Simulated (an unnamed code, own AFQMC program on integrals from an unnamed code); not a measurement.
# GaBGeH (doublet): quantum Monte Carlo beside coupled cluster at distance Ga3–H4 = 5.234 Å, cc-pVDZ, part 2 of 2

unnamed code, Gaussian basis, and an in-house AFQMC program on its integrals; all values are calculated; cc-pVDZ, frozen cores.

## (8) CCSD(T) on UHF

in.yaml

```yaml
crystal:
  periodic: [false, false, false]
  atoms:
    - {symbol: B, position_ang: [0.000000, -1.380911, 0.118653]}
    - {symbol: Ge, position_ang: [0.000000, 0.120478, 1.273011]}
    - {symbol: Ga, position_ang: [0.000000, 0.054991, -1.258299]}
    - {symbol: H, position_ang: [0.000000, 2.324962, -5.974440]}
basis:
  gaussian: {orbitals: cc-pVDZ}
magnetization: {spin_polarized: true, initial_magnetization: 1}
correlation: {method: ccsd_t, electrons: outside_noble_gas, hamiltonian_folder: ham}
```

Started as:

```console
$ dft run in.yaml --threads 1 --pin off --events-out ev --progress --plain --max-ram 1382MiB
```

The log of the run, cut to the lines that bear on the results:

```text
Functional definition: HF
  name "HF"
  cite "Fock, Z. Phys. 61, 126 (1930) doi:10.1007/BF01340294"
  parent pbe
[...]
825 factors; integrals over basis functions are off by at most 6.0e-4 eV
[...]
mean field -109488.11372790 eV, -4023.6139657913 hartree, gradient 2.5e-6 eV, S^2 2.033337; 38 other end points of the search recorded, 0 dependent functions left out
determinant -109488.11372790 eV, -4023.6139657913 hartree, with singles and doubles -109493.93529169 eV, -4023.8279043146 hartree
determinant -109488.01878146 eV, -4023.6104765741 hartree, with singles and doubles -109493.94384639 eV, -4023.8282186940 hartree
determinant -109488.01798054 eV, -4023.6104471406 hartree, with singles and doubles -109493.94985728 eV, -4023.8284395901 hartree
determinant -109488.01777371 eV, -4023.6104395400 hartree, with singles and doubles -109493.94289273 eV, -4023.8281836478 hartree
[...]
determinant -109487.96908006 eV, -4023.6086500812 hartree, with singles and doubles -109493.45236928 eV, -4023.8101572433 hartree
determinant -109487.77882934 eV, -4023.6016584963 hartree, with singles and doubles -109493.44670976 eV, -4023.8099492600 hartree
determinant -109487.64678197 eV, -4023.5968058451 hartree, with singles and doubles -109493.48855930 eV, -4023.8114872023 hartree
determinant -109487.05332903 eV, -4023.5749968516 hartree, with singles and doubles -109493.95520925 eV, -4023.8286362716 hartree
29 core orbitals not correlated: weight in the atoms' cores, before any rotation towards them, 0.998 or more for the frozen orbitals, at most 0.002 for the correlated occupied ones
reference -109488.01798053 eV, -4023.6104471406 hartree; 6, 5 occupied and 38, 39 virtual orbitals, 825 factors
second order -5.05597975 eV of doubles, -0.00000000 eV of singles
cycle   1  -5.97382596 eV  change   -2.1e-6 eV  update   4.1e-6
perturbative correction -0.48722657 eV, -0.0179052464 hartree
Total energy: -109494.47903307 eV, -4023.8478864418 hartree
```

Run time: 91 s. Hardware: 1 thread of AMD EPYC 9R45 (Zen 5), shared host; peak memory 0.3 GiB.

From the report: ⟨S²⟩ of the determinant 1.979 (pure doublet: 0.75); correlation -6.4611 eV; T1 0.088; largest double amplitude 0.08. The determinant of CCSD(T) (⟨S²⟩ 1.98) is far from a pure spin state, so its energy mixes those of several spin states; high orders of coupled cluster remove much of that, low ones don't.

This run also writes the integrals to the folder ham.

## (9) CCSDT(Q) on UHF

Edit in.yaml of step 8 so:

```diff
@@ -10,2 +10,2 @@
 magnetization: {spin_polarized: true, initial_magnetization: 1}
-correlation: {method: ccsd_t, electrons: outside_noble_gas, hamiltonian_folder: ham}
+correlation: {method: ccsdt_q, electrons: outside_noble_gas}
```

The command is unchanged.

The log of the run, cut to the lines that bear on the results:

```text
Functional definition: HF
  name "HF"
  cite "Fock, Z. Phys. 61, 126 (1930) doi:10.1007/BF01340294"
  parent pbe
[...]
1416 factors; integrals over basis functions are off by at most 1.8e-7 eV
[...]
mean field -109488.11388006 eV, -4023.6139713830 hartree, gradient 7.7e-6 eV, S^2 2.033345; 39 other end points of the search recorded, 0 dependent functions left out
determinant -109488.11388006 eV, -4023.6139713830 hartree, with singles and doubles -109493.93544962 eV, -4023.8279101184 hartree
determinant -109488.01892978 eV, -4023.6104820246 hartree, with singles and doubles -109493.94399612 eV, -4023.8282241966 hartree
determinant -109488.01812851 eV, -4023.6104525787 hartree, with singles and doubles -109493.95001273 eV, -4023.8284453028 hartree
determinant -109488.01793615 eV, -4023.6104455096 hartree, with singles and doubles -109493.94305801 eV, -4023.8281897218 hartree
[...]
determinant -109487.77898066 eV, -4023.6016640571 hartree, with singles and doubles -109493.44684748 eV, -4023.8099543209 hartree
determinant -109487.64693189 eV, -4023.5968113545 hartree, with singles and doubles -109493.48872520 eV, -4023.8114932989 hartree
determinant -109487.05347478 eV, -4023.5750022079 hartree, with singles and doubles -109493.95536657 eV, -4023.8286420529 hartree
29 core orbitals not correlated: weight in the atoms' cores, before any rotation towards them, 0.998 or more for the frozen orbitals, at most 0.002 for the correlated occupied ones
reference -109488.01812852 eV, -4023.6104525788 hartree; 6, 5 occupied and 38, 39 virtual orbitals, 1416 factors
second order -5.05598837 eV of doubles, -0.00000000 eV of singles
cycle   1  -5.37660079 eV  change   -3.2e-1 eV  update   1.4e-1
[...]
cycle  12  -6.54973374 eV  change    2.7e-7 eV  update   6.2e-7
perturbative correction -0.09183727 eV, -0.0033749573 hartree
Total energy: -109494.65969952 eV, -4023.8545258114 hartree
```

It took 2.8 min on 1 thread of AMD EPYC 9R45 (Zen 5), shared host; peak memory 0.74 GiB.

From the report: ⟨S²⟩ of the determinant 1.979 (pure doublet: 0.75); correlation -6.6416 eV; T1 0.126; largest double amplitude 0.13. The determinant of CCSDT(Q) (⟨S²⟩ 1.98) is far from a pure spin state, so its energy mixes those of several spin states; high orders of coupled cluster remove much of that, low ones don't.

## (10) Phaseless AFQMC, CISD trial on UHF

It reads the integrals that the CCSD(T) run on this determinant wrote.

Started as:

```console
$ afqmc ham --method phaseless --trial cisd --walkers 60 --populations 1 --least-time 40 --time-step 0.005 --steps-per-block 50 --equilibration-blocks 40 --max-blocks 300 --target-error 0.0008 --factor-cut 1e-05 --start spin_pure --seed 5358 --release-times 0.24,0.51,0.99,1.62,2.4 --release-step 0.03 --release-every 4 --taylor-order 6
```

The log of the run:

```text
orbitals 44  electrons 6 5  factors 356 of 825
reference energy -4023.61044714 Eh
CCSD correlation -0.21953433 Eh in 22 cycles, weight of the determinant in the CISD state 0.6987
energy of the start -4023.769582 Eh
 block  time / (1/Eh)  mean weight  energy / Eh
     1     0.250  1.0005  -4023.785926
     2     0.500  0.9987  -4023.796955
     3     0.750  0.9993  -4023.810071
     4     1.000  1.0006  -4023.821245
     5     1.250  0.9999  -4023.831182
     6     1.500  0.9998  -4023.834350
     7     1.750  1.0002  -4023.836740
     8     2.000  0.9986  -4023.848773
     9     2.250  0.9993  -4023.861147
    10     2.500  0.9991  -4023.844055
    17     4.250  0.9984  -4023.841674
    25     6.250  1.0001  -4023.859823
    33     8.250  1.0005  -4023.836153
    41    10.250  1.0001  -4023.869104
    49    12.250  1.0021  -4023.846362
    57    14.250  1.0013  -4023.856521
    65    16.250  0.9995  -4023.844225
    73    18.250  0.9995  -4023.845738
    81    20.250  1.0009  -4023.834134
    89    22.250  1.0016  -4023.843022
    97    24.250  0.9985  -4023.843149
   105    26.250  0.9993  -4023.860842
   113    28.250  0.9998  -4023.860447
   121    30.250  0.9995  -4023.849100
   129    32.250  1.0015  -4023.851028
   137    34.250  1.0025  -4023.859484
   145    36.250  0.9975  -4023.848907
   153    38.250  1.0030  -4023.840772
   161    40.250  0.9994  -4023.845081
   169    42.250  1.0007  -4023.848976
   177    44.250  1.0014  -4023.839428
   185    46.250  1.0012  -4023.863926
   193    48.250  0.9996  -4023.855681
   201    50.250  1.0007  -4023.842361
   209    52.250  1.0003  -4023.840598
   217    54.250  1.0012  -4023.855010
   225    56.250  1.0007  -4023.847713
   233    58.250  1.0000  -4023.838327
   241    60.250  1.0016  -4023.854419
   249    62.250  1.0021  -4023.864892
   257    64.250  0.9987  -4023.858285
   265    66.250  1.0012  -4023.830045
   273    68.250  0.9986  -4023.837448
   281    70.250  1.0004  -4023.842700
   289    72.250  0.9987  -4023.838302
   297    74.250  0.9987  -4023.846640
   305    76.250  1.0008  -4023.898375
   313    78.250  0.9995  -4023.842509
   321    80.250  1.0002  -4023.822112
   329    82.250  1.0014  -4023.867390
   337    84.250  0.9985  -4023.849616
blocks merged  error / Eh  count
     1  0.000793  300
     2  0.001049  150
     4  0.001337  75
     8  0.001579  37
    16  0.002138  18
    32  0.001543  9
released: time / (1/Eh)  energy / Eh  error  mean overlap
  0.24  -4023.852073  0.001869  0.9938
  0.51  -4023.852555  0.002070  0.9915
  0.99  -4023.854490  0.001609  0.9764
  1.62  -4023.853463  0.001566  0.9829
  2.40  -4023.855376  0.002088  0.9764
energy -4023.850752 +/- 0.002138 Eh
```

Energy -109494.5570 ± 0.0582 eV. The run doesn't count as converged. Caveats: constraint bias not in the error; error not settled; error above the target.

## (11) Phaseless AFQMC, single-determinant trial on UHF

It reads the integrals that the CCSD(T) run on this determinant wrote.

Started as:

```console
$ afqmc ham --method phaseless --trial hf --walkers 120 --populations 1 --least-time 40 --time-step 0.005 --steps-per-block 20 --equilibration-blocks 160 --max-blocks 600 --target-error 0.0024000000000000002 --factor-cut 1e-05 --start spin_pure --seed 4386 --taylor-order 6
```

The log of the run:

```text
orbitals 44  electrons 6 5  factors 356 of 825
reference energy -4023.61044714 Eh
CCSD correlation -0.21953433 Eh in 22 cycles, weight of the determinant in the CISD state 0.6987
energy of the start -4023.615214 Eh
 block  time / (1/Eh)  mean weight  energy / Eh
     1     0.100  1.0014  -4023.647386
     2     0.200  1.0002  -4023.674566
     3     0.300  1.0014  -4023.696263
     4     0.400  0.9989  -4023.709973
     5     0.500  0.9998  -4023.721798
     6     0.600  1.0000  -4023.731855
     7     0.700  1.0011  -4023.744135
     8     0.800  1.0015  -4023.762665
     9     0.900  1.0009  -4023.770684
    10     1.000  1.0000  -4023.776876
    15     1.500  1.0015  -4023.813303
    29     2.900  1.0000  -4023.849223
    43     4.300  0.9991  -4023.826156
    57     5.700  1.0004  -4023.861008
    71     7.100  1.0006  -4023.859791
    85     8.500  1.0013  -4023.879441
    99     9.900  0.9997  -4023.854054
   113    11.300  0.9998  -4023.852490
   127    12.700  1.0014  -4023.847637
   141    14.100  0.9995  -4023.833963
   155    15.500  0.9987  -4023.865399
   169    16.900  1.0000  -4023.874314
   183    18.300  0.9987  -4023.825734
   197    19.700  0.9994  -4023.841526
   211    21.100  1.0010  -4023.819152
   225    22.500  1.0005  -4023.861355
   239    23.900  1.0008  -4023.820681
   253    25.300  1.0019  -4023.873049
   267    26.700  0.9999  -4023.812529
   281    28.100  1.0011  -4023.873976
   295    29.500  1.0000  -4023.838513
   309    30.900  1.0018  -4023.834383
   323    32.300  0.9989  -4023.855368
   337    33.700  0.9991  -4023.847357
   351    35.100  1.0010  -4023.857030
   365    36.500  1.0002  -4023.815874
   379    37.900  1.0005  -4023.827588
   393    39.300  1.0012  -4023.842950
   407    40.700  0.9998  -4023.840362
   421    42.100  1.0018  -4023.913051
   435    43.500  0.9999  -4023.855622
   449    44.900  1.0001  -4023.843660
   463    46.300  0.9984  -4023.850431
   477    47.700  1.0002  -4023.848370
   491    49.100  0.9999  -4023.867509
   505    50.500  0.9979  -4023.871252
   519    51.900  0.9999  -4023.860412
   533    53.300  1.0011  -4023.840970
   547    54.700  0.9994  -4023.847611
blocks merged  error / Eh  count
     1  0.000809  400
     2  0.001074  200
     4  0.001390  100
     8  0.001757  50
    16  0.002115  25
    32  0.001968  12
energy -4023.845854 +/- 0.002115 Eh
```

Hardware: 1 thread of AMD EPYC 9R45 (Zen 5), shared host.

Energy -109494.4237 ± 0.0576 eV. Caveats: constraint bias not in the error.

## (12) All levels side by side

On the UHF determinant, counted from CCSDT(Q) (a yardstick, not exact):

| level | energy (eV) | from CCSDT(Q) (kcal/mol) | statistical error (kcal/mol) |
| --- | --- | --- | --- |
| HF | -109488.0180 | +153.16 |  |
| MP2 | -109493.0740 | +36.57 |  |
| CCSD | -109493.9918 | +15.40 |  |
| CCSD(T) | -109494.4790 | +4.17 |  |
| CCSDT(Q) | -109494.6597 | 0.00 |  |
| Phaseless AFQMC, single-determinant trial, step 0.005, 120 walkers | -109494.4237 | +5.44 | 1.33 |

The functionals' totals stand on their own zeros and serve differences with other points: PBE -109563.631 eV; r2SCAN -109579.903 eV; PBE0 -109566.004 eV; B3LYP -109583.606 eV; wB97M-V -109574.421 eV; B2PLYP -109557.355 eV.

## (13) What came out

The summary covers parts 1 to 2.

| quantity | value |
| --- | --- |
| CCSD(T) on UHF from CCSDT(Q) | +4.17 kcal/mol |
| Phaseless AFQMC, single-determinant trial on UHF from CCSDT(Q) | +5.44 ± 1.33 kcal/mol |

What this shows: Error bars are statistical and leave out the constraint, the time step and what remains of the start.
